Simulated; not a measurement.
# Pb: response to strain

Aim: deform Pb (equal xx and yy strain of +3 %) and compute stress, forces and field gradients with LAPW, PAW and all-electron datasets made for the crystal.

Method: DFT PBE, scalar-relativistic.

## 1. Starting point

It takes space group Fd-3m (No. 227, cubic). The conventional cell has a = 6.878 Å, b = 6.878 Å, c = 6.878 Å, α = 90.00°, β = 90.00°, γ = 90.00°. Pb (site symmetry -43m) has 4 Pb at 2.98 Å as nearest neighbours.

Structure file:

```cif
data_structure
_symmetry_space_group_name_H-M 'Fd-3m:1'
_symmetry_Int_Tables_number 227
_cell_length_a 6.8780
_cell_length_b 6.8780
_cell_length_c 6.8780
_cell_angle_alpha 90.000
_cell_angle_beta 90.000
_cell_angle_gamma 90.000
_cell_volume 325.38
loop_
_atom_site_label
_atom_site_type_symbol
_atom_site_symmetry_multiplicity
_atom_site_Wyckoff_symbol
_atom_site_fract_x
_atom_site_fract_y
_atom_site_fract_z
_atom_site_occupancy
Pb1 Pb 8 b 0.00000 0.00000 0.50000 1
```

The file gives the conventional cell by its symmetry; the runs use the cell typed in the input.

Atoms are numbered in the order of the input: Pb1, Pb2.

## 2. After the deformation

Space group Fd-3m before, I4_1/amd after.

## 3. LAPW, all electrons

input.yaml reads:

```yaml
crystal:
  lattice:
    - [0.0, 3.5421700572, 3.4390000555]
    - [3.5421700572, 0.0, 3.4390000555]
    - [3.5421700572, 3.5421700572, 0.0]
  atoms:
    - { symbol: Pb, position: [0.0, 0.0, 0.0] }
    - { symbol: Pb, position: [0.25, 0.25, 0.25] }
kpoints:
  mp_grid: { grid: [8, 8, 8] }
  band_path:
    path:
      - [0.0, 0.0, 0.0]
      - [0.0, 0.5, 0.5]
      - [0.25, 0.75, 0.5]
      - [0.0, 0.5, 0.0]
      - [0.0, 0.0, 0.0]
      - [0.5, 0.5, 0.0]
      - [0.3826125, 0.6173875, 0.0]
      - [-0.3826125, 0.3826125, 0.0]
      - [0.0, 0.0, 0.0]
    npoints: 5
scf:
  occupations: { method: fermi_dirac, width: 0.05 }
hamiltonian:
  xc: pbe
  pseudopotentials: { kind: all_electron, lapw: { basis_error: 0.00025 } }
output:
  forces: true
  stress: true
  eigenvalues: true
```

Launch:

```bash
$ dft run input.yaml --threads 1 --pin off --max-ram 3072MiB --backend cpu --events-out ev --progress --plain --runs-dir out
```

Output, cut to the lines that bear on the results:

```text
LAPW: plane waves up to 8.171 Å⁻¹, error target 2.5e-4 eV per atom; small_component_spin mean_spin; Pb in spheres of 1.519 Å, 36 of its electrons in bands, Dirac shells []
[...]
Pseudopotentials: kind: all_electron
Pseudopotential: Pb, LAPW, valence charge 36, Koelling and Harmon's equation, gaussian nucleus
Functional definition: PBE
[...]
Crystal: 2 atoms, lattice volume = 86.298 Å³
Basis set: ecut = 254.36013681830786 eV, 813 PW (Γ), exchange–correlation at level 2
Bands: 44, of which v1, the nominal top of the filled ones, is band 36 counted from 1 (35 counted from 0)
Symmetry: 16 space group operations
Space group: I41/amd (ITA 141), of the structure as read, at distance tolerance 4.4e-5 Å
k-points: 59 of 512
[...]
SCF iter   1: F=—  HF=-1136132.689400 eV  |F-HF|=—  |Δ(HF+E_count)|=         —  Δρ=1.02e-2  dr2=1.34e-1  ethr=1.86e-4  ⟨swp⟩=2.9  Hψ=15973  notcnv=0
[...]
the basis was enlarged: its passes take 205.2 KiB over the memory plan, 1 of 1 planned eigensolver slots
[...]
SCF iter   7: F=-1136132.676777 eV  HF=-1136132.676777 eV  |F-HF|=6.29e-9  |Δ(HF+E_count)|=   1.43e-6  Δρ=2.51e-6  dr2=5.57e-9  ethr=4.81e-10  ⟨swp⟩=3.0  Hψ=7681  notcnv=0
[...]
NSCF: frozen V_eff on 41 k-points
SCF converged after 7 iterations
Free energy (F): -1136132.676777 eV
[...]
E sigma→0 (E₀):  -1136132.674765 eV
Entropy (-TS):   -0.004024 eV (-2.012 meV/atom)
Fermi energy:    9.745645 eV
[...]
--- Forces (eV/Å), atoms counted from 1 ---
  atom   1  Pb     0.00000000     0.00000000     0.00000000
  atom   2  Pb    -0.00000000     0.00000000     0.00000000
[...]
--- Stress (GPa, compression-positive) ---
        0.371414       0.000000       0.000000
        0.000000       0.371414       0.000000
        0.000000       0.000000       0.676619
  P = ⅓ Tr σ = 0.4731 GPa (4.731 kbar)
--- Band table (eV; the first three rows and the last of 59) ---
[...]
```

Wall time 89 s (1 thread of Arm Neoverse N1, shared host); peak memory 0.5 GiB.

Result: pressure 0.47 GPa; no gap.

## 4. PAW on the default files

input.yaml reads:

```yaml
crystal:
  lattice:
    - [0.0, 3.5421700572, 3.4390000555]
    - [3.5421700572, 0.0, 3.4390000555]
    - [3.5421700572, 3.5421700572, 0.0]
  atoms:
    - { symbol: Pb, position: [0.0, 0.0, 0.0] }
    - { symbol: Pb, position: [0.25, 0.25, 0.25] }
kpoints:
  mp_grid: { grid: [8, 8, 8] }
scf:
  occupations: { method: fermi_dirac, width: 0.05 }
hamiltonian:
  xc: pbe
  pseudopotentials: { kind: paw }
output:
  forces: true
  stress: true
  eigenvalues: true
  efg: { contact_densities: true }
  write_density: true
  write_potential: true
  elf: true
  volumetric_format: npy
```

Launch:

```bash
$ dft run input.yaml --threads 1 --pin off --max-ram 3072MiB --backend cpu --events-out ev --progress --plain --runs-dir out
```

Output, cut to the lines that bear on the results:

```text
Pb: output.efg is read without spin–orbit coupling, which moves field gradients at and beside such atoms by some per cent and up to a factor of two; PAW files take it under magnetization.noncollinear and magnetization.spin_orbit
[...]
Pseudopotentials: kind: paw
Pseudopotential: Pb, paw, valence charge 14, recommended cutoff 420 eV (normal)
[... 1 set-up line as earlier in the session ...]
[...]
Crystal: 2 atoms, lattice volume = 86.298 Å³
Basis set: ecut = 420 eV, 1711 PW (Γ), exchange–correlation on 72×72×72 points (8 copies of the dense FFT grid, shifted against one another)
Bands: 18, of which v1, the nominal top of the filled ones, is band 14 counted from 1 (13 counted from 0)
[... 2 set-up lines as earlier in the session ...]
k-points: 59 of 512
[...]
  atom   1  Pb     0.00000000     0.00000000     0.00000000
  atom   2  Pb     0.00000000     0.00000000     0.00000000
[...]
--- Stress (GPa, compression-positive) ---
        0.362943       0.000000       0.000000
        0.000000       0.362943       0.000000
        0.000000       0.000000       0.668789
  P = ⅓ Tr σ = 0.4649 GPa (4.649 kbar)
--- PAW observables at the nuclei: V_zz in 10²¹ V/m², potentials from the cell's mean, atoms counted from 1 ---
  atom   1  Pb V_zz =    +2.256760   η = 0.0000   by run symmetry: allowed
            electrostatic potential = -17476.221342 V   contact ρ = 16532252.984828 e/Å³
  atom   2  Pb V_zz =    +2.256760   η = 0.0000   by run symmetry: allowed
            electrostatic potential = -17476.221342 V   contact ρ = 16532252.984828 e/Å³
--- Band table (eV; the first three rows and the last of 59) ---
  k-point 0: bands = ["-10.7024", "-10.6877", "-10.6877", "-10.6289", "-10.6225", "-10.2628", "-10.2628", "-10.2484", "-10.2423", "-10.2353", "-4.3895", "2.1862", "6.7191", "6.7191", "6.8924", "8.6858", "8.8104", "8.8104"]
[...]
```

Run time: 15 s. Hardware: 1 thread of Arm Neoverse N1, shared host; peak memory 0.43 GiB.

This run gives: pressure 0.46 GPa; no gap; Vzz Pb1 2.26 (η = 0.00) (10²¹ V/m²).

The fields are shown in the conventional cell of this run's space group, carried over from its grid by interpolation.

Density in a lattice plane of the grid's cell (edges 5.01 and 6.88 Å, at 0.000 of the third edge), which holds Pb.

Ten even steps from ' ' (0.01 e/Å³) to '@' (10.41 e/Å³):
```
**++::                          ::++
::....                          ....
              ....::....            
              ::++**++::            
            ..--##@@##--..          
              ::++**++::            
              ....::....            
                                    
                                    
                                    
                                    
                                    
                                    
                                    
                                    
                                    
                                    
::....                          ....
**++::                          ::++
@@##--..                      ..--##
```
Columns run along the first of these edges and rows up along the second, over one cell in 18 and 20 even steps from the bottom left corner. Atoms in the plane (fractional): Pb at (0.00, 0.00), Pb at (0.50, 0.75).

ELF in the same plane.

Values, 12 rows by 8 columns:
```
0.18 0.37 0.40 0.37 0.36 0.37 0.40 0.37
0.36 0.37 0.40 0.37 0.18 0.37 0.40 0.37
0.27 0.31 0.37 0.23 0.00 0.23 0.37 0.31
0.07 0.17 0.37 0.40 0.18 0.40 0.37 0.17
0.02 0.06 0.27 0.37 0.36 0.37 0.27 0.06
0.01 0.02 0.09 0.22 0.27 0.22 0.09 0.02
0.02 0.02 0.02 0.05 0.07 0.05 0.02 0.02
0.07 0.05 0.02 0.02 0.02 0.02 0.02 0.05
0.27 0.22 0.09 0.02 0.01 0.02 0.09 0.22
0.36 0.37 0.27 0.06 0.02 0.06 0.27 0.37
0.18 0.40 0.37 0.17 0.07 0.17 0.37 0.40
0.00 0.23 0.37 0.31 0.27 0.31 0.37 0.23
```
Columns run along the first of these edges and rows up along the second, over one cell in 8 and 12 even steps from the bottom left corner. Atoms in the plane (fractional): Pb at (0.00, 0.00), Pb at (0.50, 0.75).

Both are smooth fields of the valence electrons: close to the nuclei they are not physical.

## 5. Datasets made for this crystal

Edit input.yaml of step 4 so:

```diff
@@ -14,3 +14,3 @@
   xc: pbe
-  pseudopotentials: { kind: paw }
+  pseudopotentials: { kind: all_electron, datasets: crystal }
 output:
@@ -20,5 +20 @@
   efg: { contact_densities: true }
-  write_density: true
-  write_potential: true
-  elf: true
-  volumetric_format: npy
```

Launch:

```bash
$ dft run input.yaml --threads 1 --pin off --max-ram 3072MiB --backend cpu --events-out ev --progress --plain --runs-dir out
```

Output, cut to the lines that bear on the results:

```text
[...]
band count auto-derived: 19 (N_el = 28.0; filled up to band 14; 18 by the electrons, moments and atoms)
Pb: output.efg is read without spin–orbit coupling, which moves field gradients at and beside such atoms by some per cent and up to a factor of two; PAW files take it under magnetization.noncollinear and magnetization.spin_orbit
[...]
[... 1 set-up line as earlier in the session ...]
Pseudopotential: Pb, paw, valence charge 14, recommended cutoff 240 eV (normal), Koelling and Harmon's equation, gaussian nucleus
[... 1 set-up line as earlier in the session ...]
[...]
Crystal: 2 atoms, lattice volume = 86.298 Å³
Basis set: ecut = 240 eV, 733 PW (Γ), exchange–correlation on 50×50×54 points (8 copies of the dense FFT grid, shifted against one another)
Bands: 19, of which v1, the nominal top of the filled ones, is band 14 counted from 1 (13 counted from 0)
[... 1 set-up line as earlier in the session ...]
[...]
  atom   1  Pb     0.00000000     0.00000000     0.00000000
  atom   2  Pb     0.00000000     0.00000000     0.00000000
[...]
--- Stress (GPa, compression-positive) ---
        0.371276       0.000000       0.000000
        0.000000       0.371276       0.000000
        0.000000       0.000000       0.676399
  P = ⅓ Tr σ = 0.4730 GPa (4.730 kbar)
--- PAW observables at the nuclei: V_zz in 10²¹ V/m², potentials from the cell's mean, atoms counted from 1 ---
  atom   1  Pb V_zz =    +2.293100   η = 0.0000   by run symmetry: allowed
            electrostatic potential = -17476.195887 V   contact ρ = 16521092.393268 e/Å³
  atom   2  Pb V_zz =    +2.293100   η = 0.0000   by run symmetry: allowed
            electrostatic potential = -17476.195887 V   contact ρ = 16521092.393268 e/Å³
--- Band table (eV; the first three rows and the last of 59) ---
  k-point 0: bands = ["-7.3951", "-7.3801", "-7.3801", "-7.3215", "-7.3146", "-6.9553", "-6.9553", "-6.9405", "-6.9351", "-6.9281", "-1.0824", "5.4927", "10.0268", "10.0268", "10.2001", "11.9937", "12.1181"]
[...]
```

Run time: 16 s. Hardware: 1 thread of Arm Neoverse N1, shared host; peak memory 0.39 GiB.

Result: pressure 0.47 GPa; no gap; Vzz Pb1 2.29 (η = 0.00) (10²¹ V/m²).

## 6. Side by side

Stress (GPa, compression positive):

| method | xx | yy | zz | yz | xz | xy |
| --- | --- | --- | --- | --- | --- | --- |
| LAPW | 0.37 | 0.37 | 0.68 | 0.00 | 0.00 | 0.00 |
| PAW | 0.36 | 0.36 | 0.67 | 0.00 | 0.00 | 0.00 |
| crystal datasets | 0.37 | 0.37 | 0.68 | 0.00 | 0.00 | 0.00 |

```
          method  pressure (GPa)  Vzz Pb1 (10²¹ V/m²)  SCF cycles, all passes
            LAPW            0.47                    –                       7
             PAW            0.46                 2.26                       7
crystal datasets            0.47                 2.29                       9
```

## 7. What came out

```
                                 quantity                                           value
                                 pressure  LAPW 0.47, PAW 0.46, crystal datasets 0.47 GPa
largest shear or deviatoric stress (LAPW)                                        0.20 GPa
```

In words: The largest part of the stress beyond the pressure is 0.20 GPa in size, in the zz component; the atoms are carried along and not relaxed. No run of the undeformed cell stands beside it, so the pressure holds what the given cell had before the change. PAW: stress within 0.01 GPa of LAPW. Crystal datasets: stress within 0.01 GPa of LAPW. Spin-orbit coupling is left out, though the cell holds Pb; in elements this heavy it can shift bands and gaps by tenths of an eV.
